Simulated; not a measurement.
# K2AgBiBr6: switching between distorted minima, part 2 of 3

This session takes K2AgBiBr6 and sets out to relax along both signs of a mode and join the ends by a band.

DFT PBEsol, scalar-relativistic, plane waves, PAW.

## 5. Relaxing from the mode frozen in at −0.15 Å

Contents of input.yaml:

```yaml
crystal:
  lattice:
    - [0.0, 5.5601383941, 5.5601383941]
    - [5.5601383941, 0.0, 5.5601383941]
    - [5.5601383941, 5.5601383941, 0.0]
  atoms:
    - { symbol: K, position: [0.7365111271, 0.7365111271, 0.7634888729] }
    - { symbol: K, position: [0.2365111271, 0.2365111271, 0.2634888729] }
    - { symbol: Ag, position: [0.4997799145, 0.4997799145, 0.5002200855] }
    - { symbol: Bi, position: [0.0001570213, 0.0001570213, -0.0001570213] }
    - { symbol: Br, position: [0.7486785345, 0.2574161717, 0.2513214655] }
    - { symbol: Br, position: [0.2548176512, 0.2548176512, 0.7451823488] }
    - { symbol: Br, position: [0.2574161717, 0.7486785345, 0.7425838283] }
    - { symbol: Br, position: [0.2574161717, 0.7486785345, 0.2513214655] }
    - { symbol: Br, position: [0.7486785345, 0.2574161717, 0.7425838283] }
    - { symbol: Br, position: [0.746080014, 0.746080014, 0.253919986] }
basis:
  ecutwfc: 420
kpoints:
  mp_grid: { grid: [4, 4, 4] }
hamiltonian:
  xc: pbesol
scf:
  occupations: { method: gaussian, width: 0.05 }
output:
  forces: true
  stress: true
  eigenvalues: true
relax:
  adjacent_minimum: "off"
  f_tol: 0.01
  max_steps: 60
```

Command:

```sh
dft run input.yaml --threads 2 --pin off --max-ram 5120MiB --backend cpu --events-out ev --progress --plain --runs-dir out
```

The log of the run:

```text
Warning: output.stress: scf.convergence.dr2_threshold = 1e-7 eV (the SCF's general default) is looser than the 1e-9 eV advised for a printed stress (1e-10 eV for each atom of the cell: 10). What an SCF threshold leaves in a stress goes as its square root, and in the free energy as the threshold itself, and one threshold admits the most on a small cell: of the crystals measured, under no hybrid functional and no lock of the moments, on runs that ended without the residual-converged pass, on stresses that held no estimate of that error, the worst erred by over 100 MPa in a component at 1e-7 eV an atom and by under 5 at 1e-10. Every solve of this run answers to scf.convergence.dr2_threshold, and the tensor of one is reported: a single SCF on the reported geometry and on this run's grids (its basis.xc_grid and basis.ecutrho_ratio typed), with scf.convergence.dr2_threshold at 1e-9 eV or tighter, prints it and tightens no other solve. Else set scf.convergence.dr2_threshold to 1e-9 eV or tighter. The threshold is an SCF's pass mark: one that does not reach it within its budget of iterations ends unconverged, or closes short of it on a stop that the run arms, and scf.convergence.dr2_threshold's page says what that costs each kind of run
Warning: RAYON_NUM_THREADS=2 ignored (pool sized by the plan → 2); use --threads N
[... 9 set-up lines as earlier in the session ...]
Crystal: 10 atoms, lattice volume = 343.785 Å³
Basis set: ecut = 420 eV, 6735 PW (Γ), exchange–correlation on 108×108×108 points (8 copies of the dense FFT grid, shifted against one another)
Bands: 57, of which v1, the nominal top of the filled ones, is band 47 counted from 1 (46 counted from 0)
[... 2 set-up lines as earlier in the session ...]
k-points: 13 of 64 (time reversal used)
[... 13 set-up lines as earlier in the session ...]
Initial density: superposition of atomic densities (neutral atoms: chi_scale 0, normalization atom), corrected by the library's trained network
[... 2 set-up lines as earlier in the session ...]
SCF iter   1: F=—  HF=-39225.371685 eV  |F-HF|=—  |Δ(HF+E_count)|=         —  Δρ=3.16e-3  dr2=4.25e-2  ethr=1.77e-3  ⟨swp⟩=11.5  Hψ=3643  notcnv=0  defer=15
preconditioner: auto → Resta (q_TF=auto, 2.198 Å⁻¹)  ε∞=3.3  [insulator: Δε(μ)=0.988 eV  Ē_g=11.133 eV  σ=0.050 eV  W_gap=1.00  n_scr=58 (ndim 8)  ℏωp=17.0 eV  f_vac=0.101  D(μ)=0.00/eV (n_scr^D=0)  ε∞_Penn≈3.3]
SCF iter   2: F=—  HF=-39225.369586 eV  |F-HF|=—  |Δ(HF+E_count)|=   2.10e-3  Δρ=1.22e-3  dr2=5.88e-3  ethr=4.52e-5  ⟨swp⟩=2.3  Hψ=1511  notcnv=0  defer=37
SCF iter   3: F=—  HF=-39225.368686 eV  |F-HF|=—  |Δ(HF+E_count)|=   8.99e-4  Δρ=5.88e-4  dr2=1.15e-3  ethr=6.25e-6  ⟨swp⟩=2.0  Hψ=975  notcnv=0  defer=37
SCF iter   4: F=—  HF=-39225.368608 eV  |F-HF|=—  |Δ(HF+E_count)|=   7.80e-5  Δρ=1.54e-4  dr2=7.13e-5  ethr=1.22e-6  ⟨swp⟩=2.0  Hψ=1276  notcnv=0  defer=37
SCF iter   5: F=—  HF=-39225.368653 eV  |F-HF|=—  |Δ(HF+E_count)|=   4.49e-5  Δρ=3.58e-5  dr2=6.70e-6  ethr=7.58e-8  ⟨swp⟩=2.0  Hψ=1276  notcnv=0  defer=37
SCF iter   6: F=-39225.368659 eV  HF=-39225.368659 eV  |F-HF|=1.31e-7  |Δ(HF+E_count)|=   5.57e-6  Δρ=1.03e-5  dr2=5.82e-7  ethr=2.66e-9  ⟨swp⟩=15.8  Hψ=3892  notcnv=0
SCF 1 converged in 6 iterations: F = -39225.368659 eV  dr2 = 5.82e-7
relax step   1: F+E_penalty+E_count = -39225.36865892 eV  Δ(F+E_penalty+E_count) = +0.000e0 eV  max|allowed force component| = 3.454e-2 eV/Å  Δτ_max = 0.0000 Å  (6 SCF iters, dr2 threshold 2.50e-6 eV, accepted)
Initial density: handed on by an earlier stage of this run
Initial wavefunctions: those handed on with the density
iter 1 solved again at ethr=4.68e-7 eV; its pass at ethr=3.10e-3 eV (dr2=4.40e-4 eV) is discarded
SCF iter   1: F=—  HF=-39225.369773 eV  |F-HF|=—  |Δ(HF+E_count)|=         —  Δρ=2.85e-4  dr2=4.67e-4  ethr=4.68e-7  ⟨swp⟩=1.5  Hψ=1867  notcnv=0  defer=63
preconditioner: auto → Resta (q_TF=auto, 2.198 Å⁻¹)  ε∞=3.3  [insulator: Δε(μ)=1.068 eV  Ē_g=11.169 eV  σ=0.050 eV  W_gap=1.00  n_scr=58 (ndim 8)  ℏωp=17.0 eV  f_vac=0.095  D(μ)=0.00/eV (n_scr^D=0)  ε∞_Penn≈3.3]
SCF iter   2: F=—  HF=-39225.369619 eV  |F-HF|=—  |Δ(HF+E_count)|=   1.54e-4  Δρ=1.12e-4  dr2=8.34e-5  ethr=4.68e-7  ⟨swp⟩=2.0  Hψ=756  notcnv=0  defer=63
SCF iter   3: F=—  HF=-39225.369477 eV  |F-HF|=—  |Δ(HF+E_count)|=   1.42e-4  Δρ=3.25e-5  dr2=5.33e-6  ethr=8.87e-8  ⟨swp⟩=2.1  Hψ=933  notcnv=0  defer=63
SCF iter   4: F=—  HF=-39225.369476 eV  |F-HF|=—  |Δ(HF+E_count)|=   5.67e-7  Δρ=8.86e-6  dr2=3.88e-7  ethr=5.67e-9  ⟨swp⟩=2.6  Hψ=1191  notcnv=0  defer=63
SCF iter   5: F=—  HF=-39225.369476 eV  |F-HF|=—  |Δ(HF+E_count)|=   1.47e-7  Δρ=5.67e-6  dr2=1.28e-7  ethr=1.06e-10  ⟨swp⟩=13.8  Hψ=3576  notcnv=0
SCF iter   6: F=-39225.369476 eV  HF=-39225.369476 eV  |F-HF|=1.62e-9  |Δ(HF+E_count)|=   3.94e-8  Δρ=2.12e-6  dr2=1.82e-8  ethr=1.06e-10  ⟨swp⟩=5.1  Hψ=2357  notcnv=0
SCF 2 converged in 6 iterations: F = -39225.369476 eV  dr2 = 1.82e-8
relax step   2: F+E_penalty+E_count = -39225.36947639 eV  Δ(F+E_penalty+E_count) = -8.175e-4 eV  max|allowed force component| = 3.630e-2 eV/Å  Δτ_max = 0.0087 Å  (6 SCF iters, accepted)
SCF iter   1: F=—  HF=-39225.466586 eV  |F-HF|=—  |Δ(HF+E_count)|=         —  Δρ=5.85e-3  dr2=1.95e-1  ethr=2.14e-3  ⟨swp⟩=5.0  Hψ=1786  notcnv=0  defer=63
preconditioner: auto → Resta (q_TF=auto, 2.198 Å⁻¹)  ε∞=3.3  [insulator: Δε(μ)=1.072 eV  Ē_g=11.202 eV  σ=0.050 eV  W_gap=1.00  n_scr=58 (ndim 8)  ℏωp=17.0 eV  f_vac=0.112  D(μ)=0.00/eV (n_scr^D=0)  ε∞_Penn≈3.3]
SCF iter   2: F=—  HF=-39225.404367 eV  |F-HF|=—  |Δ(HF+E_count)|=   6.22e-2  Δρ=2.27e-3  dr2=3.36e-2  ethr=2.08e-4  ⟨swp⟩=2.7  Hψ=1328  notcnv=0  defer=63
SCF iter   3: F=—  HF=-39225.392940 eV  |F-HF|=—  |Δ(HF+E_count)|=   1.14e-2  Δρ=6.82e-4  dr2=2.48e-3  ethr=3.58e-5  ⟨swp⟩=2.0  Hψ=1132  notcnv=0  defer=63
SCF iter   4: F=—  HF=-39225.392598 eV  |F-HF|=—  |Δ(HF+E_count)|=   3.43e-4  Δρ=2.37e-4  dr2=3.03e-4  ethr=2.64e-6  ⟨swp⟩=2.0  Hψ=1166  notcnv=0  defer=63
SCF iter   5: F=—  HF=-39225.392634 eV  |F-HF|=—  |Δ(HF+E_count)|=   3.58e-5  Δρ=1.21e-4  dr2=5.79e-5  ethr=3.23e-7  ⟨swp⟩=2.2  Hψ=1284  notcnv=0  defer=63
SCF iter   6: F=—  HF=-39225.392576 eV  |F-HF|=—  |Δ(HF+E_count)|=   5.75e-5  Δρ=4.04e-5  dr2=8.16e-6  ethr=6.15e-8  ⟨swp⟩=2.0  Hψ=1311  notcnv=0  defer=63
SCF iter   7: F=—  HF=-39225.392583 eV  |F-HF|=—  |Δ(HF+E_count)|=   6.92e-6  Δρ=9.17e-6  dr2=4.51e-7  ethr=8.68e-9  ⟨swp⟩=2.0  Hψ=1064  notcnv=0  defer=63
SCF iter   8: F=-39225.392585 eV  HF=-39225.392585 eV  |F-HF|=6.99e-8  |Δ(HF+E_count)|=   1.59e-6  Δρ=2.92e-6  dr2=4.36e-8  ethr=1.06e-10  ⟨swp⟩=17.9  Hψ=4276  notcnv=0
SCF 3 converged in 8 iterations: F = -39225.392585 eV  dr2 = 4.36e-8
relax step   3: F+E_penalty+E_count = -39225.39258471 eV  Δ(F+E_penalty+E_count) = -2.311e-2 eV  max|allowed force component| = 6.601e-2 eV/Å  Δτ_max = 0.1804 Å  (8 SCF iters, accepted)
SCF iter   1: F=—  HF=-39225.395582 eV  |F-HF|=—  |Δ(HF+E_count)|=         —  Δρ=5.01e-4  dr2=1.47e-3  ethr=1.50e-5  ⟨swp⟩=2.8  Hψ=1440  notcnv=0  defer=63
preconditioner: auto → Resta (q_TF=auto, 2.198 Å⁻¹)  ε∞=3.3  [insulator: Δε(μ)=1.064 eV  Ē_g=11.172 eV  σ=0.050 eV  W_gap=1.00  n_scr=58 (ndim 8)  ℏωp=17.0 eV  f_vac=0.116  D(μ)=0.00/eV (n_scr^D=0)  ε∞_Penn≈3.3]
SCF iter   2: F=—  HF=-39225.395024 eV  |F-HF|=—  |Δ(HF+E_count)|=   5.59e-4  Δρ=1.98e-4  dr2=2.49e-4  ethr=1.56e-6  ⟨swp⟩=2.0  Hψ=940  notcnv=0  defer=63
SCF iter   3: F=—  HF=-39225.394939 eV  |F-HF|=—  |Δ(HF+E_count)|=   8.45e-5  Δρ=7.08e-5  dr2=2.49e-5  ethr=2.65e-7  ⟨swp⟩=2.2  Hψ=950  notcnv=0  defer=63
SCF iter   4: F=—  HF=-39225.394935 eV  |F-HF|=—  |Δ(HF+E_count)|=   3.70e-6  Δρ=3.95e-5  dr2=7.38e-6  ethr=4.64e-9  ⟨swp⟩=14.0  Hψ=4095  notcnv=0
SCF iter   5: F=-39225.394935 eV  HF=-39225.394935 eV  |F-HF|=4.90e-7  |Δ(HF+E_count)|=   9.17e-7  Δρ=1.09e-5  dr2=4.06e-7  ethr=4.64e-9  ⟨swp⟩=6.5  Hψ=2807  notcnv=0
SCF 4 converged in 5 iterations: F = -39225.394935 eV  dr2 = 4.06e-7
relax step   4: F+E_penalty+E_count = -39225.39493501 eV  Δ(F+E_penalty+E_count) = -2.350e-3 eV  max|allowed force component| = 5.246e-2 eV/Å  Δτ_max = 0.0143 Å  (5 SCF iters, dr2 threshold 4.36e-6 eV, accepted)
SCF iter   1: F=—  HF=-39225.436120 eV  |F-HF|=—  |Δ(HF+E_count)|=         —  Δρ=3.71e-3  dr2=7.65e-2  ethr=8.50e-4  ⟨swp⟩=4.1  Hψ=1689  notcnv=0  defer=63
preconditioner: auto → Resta (q_TF=auto, 2.198 Å⁻¹)  ε∞=3.3  [insulator: Δε(μ)=1.049 eV  Ē_g=11.187 eV  σ=0.050 eV  W_gap=1.00  n_scr=58 (ndim 8)  ℏωp=17.0 eV  f_vac=0.125  D(μ)=0.00/eV (n_scr^D=0)  ε∞_Penn≈3.3]
SCF iter   2: F=—  HF=-39225.411606 eV  |F-HF|=—  |Δ(HF+E_count)|=   2.45e-2  Δρ=1.44e-3  dr2=1.31e-2  ethr=8.14e-5  ⟨swp⟩=2.0  Hψ=1314  notcnv=0  defer=63
SCF iter   3: F=—  HF=-39225.407085 eV  |F-HF|=—  |Δ(HF+E_count)|=   4.52e-3  Δρ=4.29e-4  dr2=9.61e-4  ethr=1.40e-5  ⟨swp⟩=2.0  Hψ=830  notcnv=0  defer=63
SCF iter   4: F=—  HF=-39225.406856 eV  |F-HF|=—  |Δ(HF+E_count)|=   2.29e-4  Δρ=1.92e-4  dr2=1.38e-4  ethr=1.02e-6  ⟨swp⟩=2.0  Hψ=1239  notcnv=0  defer=63
SCF iter   5: F=—  HF=-39225.406856 eV  |F-HF|=—  |Δ(HF+E_count)|=   9.62e-7  Δρ=8.01e-5  dr2=2.37e-5  ethr=1.47e-7  ⟨swp⟩=2.0  Hψ=1289  notcnv=0  defer=63
SCF iter   6: F=—  HF=-39225.406875 eV  |F-HF|=—  |Δ(HF+E_count)|=   1.92e-5  Δρ=2.12e-5  dr2=3.20e-6  ethr=2.52e-8  ⟨swp⟩=2.0  Hψ=1276  notcnv=0  defer=63
SCF iter   7: F=-39225.406879 eV  HF=-39225.406878 eV  |F-HF|=5.75e-7  |Δ(HF+E_count)|=   3.29e-6  Δρ=5.95e-6  dr2=2.30e-7  ethr=1.85e-9  ⟨swp⟩=16.4  Hψ=3767  notcnv=0
SCF 5 converged in 7 iterations: F = -39225.406879 eV  dr2 = 2.30e-7
relax step   5: F+E_penalty+E_count = -39225.40687857 eV  Δ(F+E_penalty+E_count) = -1.194e-2 eV  max|allowed force component| = 1.017e-1 eV/Å  Δτ_max = 0.1131 Å  (7 SCF iters, dr2 threshold 1.74e-6 eV, accepted)
SCF iter   1: F=—  HF=-39225.418611 eV  |F-HF|=—  |Δ(HF+E_count)|=         —  Δρ=1.82e-3  dr2=1.77e-2  ethr=2.07e-4  ⟨swp⟩=4.0  Hψ=1686  notcnv=0  defer=63
preconditioner: auto → Resta (q_TF=auto, 2.198 Å⁻¹)  ε∞=3.3  [insulator: Δε(μ)=1.076 eV  Ē_g=11.188 eV  σ=0.050 eV  W_gap=1.00  n_scr=58 (ndim 8)  ℏωp=17.0 eV  f_vac=0.131  D(μ)=0.00/eV (n_scr^D=0)  ε∞_Penn≈3.3]
SCF iter   2: F=—  HF=-39225.412957 eV  |F-HF|=—  |Δ(HF+E_count)|=   5.65e-3  Δρ=7.14e-4  dr2=3.02e-3  ethr=1.89e-5  ⟨swp⟩=2.0  Hψ=936  notcnv=0  defer=63
SCF iter   3: F=—  HF=-39225.411840 eV  |F-HF|=—  |Δ(HF+E_count)|=   1.12e-3  Δρ=2.38e-4  dr2=2.68e-4  ethr=3.21e-6  ⟨swp⟩=2.0  Hψ=821  notcnv=0  defer=63
SCF iter   4: F=—  HF=-39225.411803 eV  |F-HF|=—  |Δ(HF+E_count)|=   3.70e-5  Δρ=1.39e-4  dr2=8.82e-5  ethr=2.85e-7  ⟨swp⟩=2.0  Hψ=1276  notcnv=0  defer=63
SCF iter   5: F=-39225.411798 eV  HF=-39225.411791 eV  |F-HF|=6.91e-6  |Δ(HF+E_count)|=   1.20e-5  Δρ=3.81e-5  dr2=5.03e-6  ethr=6.94e-9  ⟨swp⟩=13.3  Hψ=4450  notcnv=0
SCF 6 converged in 5 iterations: F = -39225.411798 eV  dr2 = 5.03e-6
relax step   6: F+E_penalty+E_count = -39225.41179796 eV  Δ(F+E_penalty+E_count) = -4.919e-3 eV  max|allowed force component| = 3.189e-2 eV/Å  Δτ_max = 0.0547 Å  (5 SCF iters, dr2 threshold 6.53e-6 eV, accepted)
SCF iter   1: F=—  HF=-39225.413909 eV  |F-HF|=—  |Δ(HF+E_count)|=         —  Δρ=7.93e-4  dr2=3.46e-3  ethr=3.52e-5  ⟨swp⟩=3.0  Hψ=1450  notcnv=0  defer=63
preconditioner: auto → Resta (q_TF=auto, 2.198 Å⁻¹)  ε∞=3.3  [insulator: Δε(μ)=1.067 eV  Ē_g=11.182 eV  σ=0.050 eV  W_gap=1.00  n_scr=58 (ndim 8)  ℏωp=17.0 eV  f_vac=0.133  D(μ)=0.00/eV (n_scr^D=0)  ε∞_Penn≈3.3]
SCF iter   2: F=—  HF=-39225.412778 eV  |F-HF|=—  |Δ(HF+E_count)|=   1.13e-3  Δρ=3.07e-4  dr2=6.11e-4  ethr=3.68e-6  ⟨swp⟩=2.0  Hψ=936  notcnv=0  defer=63
SCF iter   3: F=—  HF=-39225.412576 eV  |F-HF|=—  |Δ(HF+E_count)|=   2.02e-4  Δρ=9.66e-5  dr2=4.97e-5  ethr=6.49e-7  ⟨swp⟩=2.0  Hψ=775  notcnv=0  defer=63
SCF iter   4: F=—  HF=-39225.412472 eV  |F-HF|=—  |Δ(HF+E_count)|=   1.04e-4  Δρ=6.40e-5  dr2=1.70e-5  ethr=5.28e-8  ⟨swp⟩=2.0  Hψ=1276  notcnv=0  defer=63
SCF iter   5: F=—  HF=-39225.412470 eV  |F-HF|=—  |Δ(HF+E_count)|=   2.26e-6  Δρ=1.77e-5  dr2=1.08e-6  ethr=1.81e-8  ⟨swp⟩=2.0  Hψ=1287  notcnv=0  defer=63
SCF iter   6: F=-39225.412471 eV  HF=-39225.412471 eV  |F-HF|=1.12e-7  |Δ(HF+E_count)|=   1.76e-6  Δρ=3.60e-6  dr2=6.32e-8  ethr=1.07e-10  ⟨swp⟩=12.6  Hψ=4138  notcnv=0
SCF 7 converged in 6 iterations: F = -39225.412471 eV  dr2 = 6.32e-8
relax step   7: F+E_penalty+E_count = -39225.41247144 eV  Δ(F+E_penalty+E_count) = -6.735e-4 eV  max|allowed force component| = 8.462e-3 eV/Å  Δτ_max = 0.0240 Å  (6 SCF iters, dr2 threshold 1.00e-7 eV, accepted)
iter 1 solved again at ethr=6.73e-11 eV; its pass at ethr=3.10e-3 eV (dr2=6.32e-8 eV) is discarded
SCF iter   1: F=—  HF=-39225.412471 eV  |F-HF|=—  |Δ(HF+E_count)|=         —  Δρ=3.60e-6  dr2=6.33e-8  ethr=6.73e-11  ⟨swp⟩=1.0  Hψ=1820  notcnv=0
preconditioner: auto → Resta (q_TF=auto, 2.198 Å⁻¹)  ε∞=3.3  [insulator: Δε(μ)=1.069 eV  Ē_g=11.177 eV  σ=0.050 eV  W_gap=1.00  n_scr=58 (ndim 8)  ℏωp=17.0 eV  f_vac=0.133  D(μ)=0.00/eV (n_scr^D=0)  ε∞_Penn≈3.3]
SCF iter   2: F=-39225.412471 eV  HF=-39225.412471 eV  |F-HF|=6.63e-8  |Δ(HF+E_count)|=   7.02e-7  Δρ=1.88e-6  dr2=2.14e-8  ethr=6.73e-11  ⟨swp⟩=4.4  Hψ=2408  notcnv=0
SCF 8 converged in 2 iterations: F = -39225.412471 eV  dr2 = 2.14e-8
relax step   8: F+E_penalty+E_count = -39225.41247146 eV  Δ(F+E_penalty+E_count) = -2.425e-8 eV  max|allowed force component| = 8.451e-3 eV/Å  Δτ_max = 0.0000 Å  (2 SCF iters, accepted)
SCF converged after 2 iterations
Free energy (F): -39225.412471 eV
Harris-Foulkes:  -39225.412471 eV  (|F-HF|=6.63e-8)
Internal energy: -39225.412471 eV  (E = F + TS)
E sigma→0 (E₀):  -39225.412471 eV
Fermi energy:    4.299304 eV
--- Per-component energies (eV) ---
  E_band       = -980.538337
  E_kinetic    = 2137.020729
  E_local      = -9203.183872  (includes V_loc(G=0)·N_el)
  E_nonlocal   = 1100.906190
  E_hartree    = 3571.687500
  E_xc         = -2169.647000
  E_vxc        = -1327.966205  (∫ρ·V_xc dr)
  E_paw        = -29086.933823  (= ΣΔE_a)
  E_vpaw       = -830.686725  (= ΣTr[D̂ρ^β])
  E_aug_tail   = -0.000166  (compensation charges beyond the density's cutoff)
  E_ewald      = -5576.443914
  E_core_change = 1.181884  (= ΣΔE_core)
  E_smearing   = -0.000000  (= −TS)
  E_closure    = 0.000000  (closes the sum)
  Σ components = -39225.412471   (vs F -39225.412471, Δ=0.00e0)
--- Forces (eV/Å), atoms counted from 1 ---
  atom   1  K      0.00000000    -0.00000000    -0.00057486
  atom   2  K      0.00000000     0.00000000    -0.00057486
  atom   3  Ag     0.00000000     0.00000000     0.00394775
  atom   4  Bi    -0.00000000    -0.00000000    -0.00846675
  atom   5  Br    -0.00157383    -0.00000000     0.00181636
  atom   6  Br    -0.00000000     0.00000000    -0.00338610
  atom   7  Br     0.00157383     0.00000000     0.00181636
  atom   8  Br     0.00000000    -0.00157383     0.00181636
  atom   9  Br     0.00000000     0.00157383     0.00181636
  atom  10  Br     0.00000000     0.00000000     0.00162719
  max |Σ_I F_I| component: 1.62e-4 eV/Å
--- Stress (GPa, compression-positive) ---
        0.282561       0.000000       0.000000
        0.000000       0.282561       0.000000
        0.000000       0.000000       0.479477
  P = ⅓ Tr σ = 0.3482 GPa (3.482 kbar)
--- Band table (eV; the first three rows and the last of 13) ---
  k-point 0: bands = ["-86.7141", "-50.2616", "-50.2616", "-50.2578", "-26.0466", "-26.0462", "-19.4007", "-19.3916", "-19.3581", "-19.3504", "-19.3504", "-11.3102", "-10.6939", "-10.6939", "-10.5439", "-10.4583", "-10.3775", "-9.6011", "-9.5795", "-9.5795", "-9.5676", "-9.5542", "-9.5542", "-6.8891", "-0.8481", "-0.8481", "-0.7836", "-0.4000", "-0.3741", "-0.0343", "0.0487", "0.0487", "0.3753", "1.3698", "1.4185", "1.4185", "1.7393", "1.7393", "1.7526", "1.8915", "1.9641", "1.9641", "2.3344", "2.4843", "2.4843", "3.0776", "3.1259", "5.8001", "5.8001", "5.8463", "6.6807", "7.8749", "8.8754", "8.9533", "8.9996", "9.3540", "9.7388"]
  k-point 1: bands = ["-86.7141", "-50.2616", "-50.2616", "-50.2578", "-26.0465", "-26.0462", "-19.4007", "-19.3916", "-19.3581", "-19.3504", "-19.3504", "-11.2532", "-10.7637", "-10.6701", "-10.5473", "-10.4889", "-10.3972", "-9.5972", "-9.5799", "-9.5731", "-9.5652", "-9.5548", "-9.5504", "-6.8133", "-1.2321", "-1.0067", "-0.9729", "-0.0307", "0.0064", "0.0312", "0.1458", "0.1670", "0.7253", "1.2574", "1.3046", "1.3674", "1.7385", "1.7531", "1.8219", "1.9304", "1.9869", "2.0683", "2.0736", "2.1819", "2.3301", "2.6511", "2.6883", "5.3219", "6.5417", "6.5775", "7.1857", "8.1913", "9.0328", "9.1270", "9.2397", "9.5578", "9.7932"]
  k-point 2: bands = ["-86.7141", "-50.2616", "-50.2616", "-50.2578", "-26.0464", "-26.0464", "-19.4007", "-19.3916", "-19.3581", "-19.3504", "-19.3504", "-11.1679", "-10.8725", "-10.6340", "-10.5327", "-10.5316", "-10.4227", "-9.5882", "-9.5870", "-9.5652", "-9.5591", "-9.5571", "-9.5494", "-6.7364", "-1.5103", "-1.0928", "-1.0647", "0.1116", "0.1520", "0.1579", "0.6462", "0.6538", "0.7157", "1.1636", "1.2175", "1.2866", "1.3484", "1.5292", "1.7749", "1.8208", "1.9940", "2.0818", "2.1195", "2.1293", "2.1893", "2.4409", "2.4686", "4.8352", "7.2608", "7.3045", "8.1139", "8.1652", "9.2646", "9.4497", "9.5958", "9.6766", "9.7824"]
  k-point 12: bands = ["-86.7141", "-50.2616", "-50.2616", "-50.2578", "-26.0465", "-26.0463", "-19.4007", "-19.3916", "-19.3581", "-19.3504", "-19.3504", "-11.1746", "-10.7066", "-10.7066", "-10.6133", "-10.5266", "-10.4550", "-9.5944", "-9.5784", "-9.5784", "-9.5623", "-9.5429", "-9.5429", "-6.7293", "-0.7081", "-0.7081", "-0.5578", "-0.4034", "-0.3861", "-0.0808", "0.0345", "0.2910", "0.2910", "0.9995", "1.3293", "1.4043", "1.4043", "1.5661", "1.5661", "1.5950", "1.7654", "1.7654", "2.0904", "2.0904", "2.3225", "3.0706", "3.7666", "6.3083", "6.3083", "6.7090", "8.2415", "8.5579", "8.8415", "9.1200", "9.7596", "9.8918", "10.0550"]
--- Relaxed structure (8 steps of the walk, 8 accepted, 0 SCFs on fresh bases) ---
  F+E_penalty+E_count = -39225.41247146 eV   max|allowed force component| = 8.451e-3 eV/Å
  atoms:
    - { symbol: K, position: [0.7009783162423382, 0.7009783162423382, 0.7990216837576618] }
    - { symbol: K, position: [0.2009783162423383, 0.2009783162423383, 0.2990216837576618] }
    - { symbol: Ag, position: [0.503692557840835, 0.503692557840835, 0.4963074421591652] }
    - { symbol: Bi, position: [0.005384505085045747, 0.005384505085045747, -0.005384505085045747] }
    - { symbol: Br, position: [0.7611273339671085, 0.26992078040846373, 0.2388726660328917] }
    - { symbol: Br, position: [0.26068868212532836, 0.26068868212532836, 0.7393113178746716] }
    - { symbol: Br, position: [0.2699207804084638, 0.7611273339671085, 0.7300792195915364] }
    - { symbol: Br, position: [0.26992078040846373, 0.7611273339671085, 0.2388726660328917] }
    - { symbol: Br, position: [0.7611273339671085, 0.2699207804084638, 0.7300792195915364] }
    - { symbol: Br, position: [0.75222766131297, 0.75222766131297, 0.2477723386870302] }
```

Wall time 1.7 min (2 threads of Arm Neoverse V1, shared host); peak memory 0.7 GiB.

The steps of the relaxation:

```
step  E - E(step 1) (eV/cell)  largest force component (eV/Å)
   1                   0.0000                          0.0345
   2                  -0.0008                          0.0363
   3                  -0.0239                          0.0660
   4                  -0.0263                          0.0525
   5                  -0.0382                          0.1017
   6                  -0.0431                          0.0319
   7                  -0.0438                          0.0085
   8                  -0.0438                          0.0085
```

Step 1 is the start.

[end of part 2 of 3]
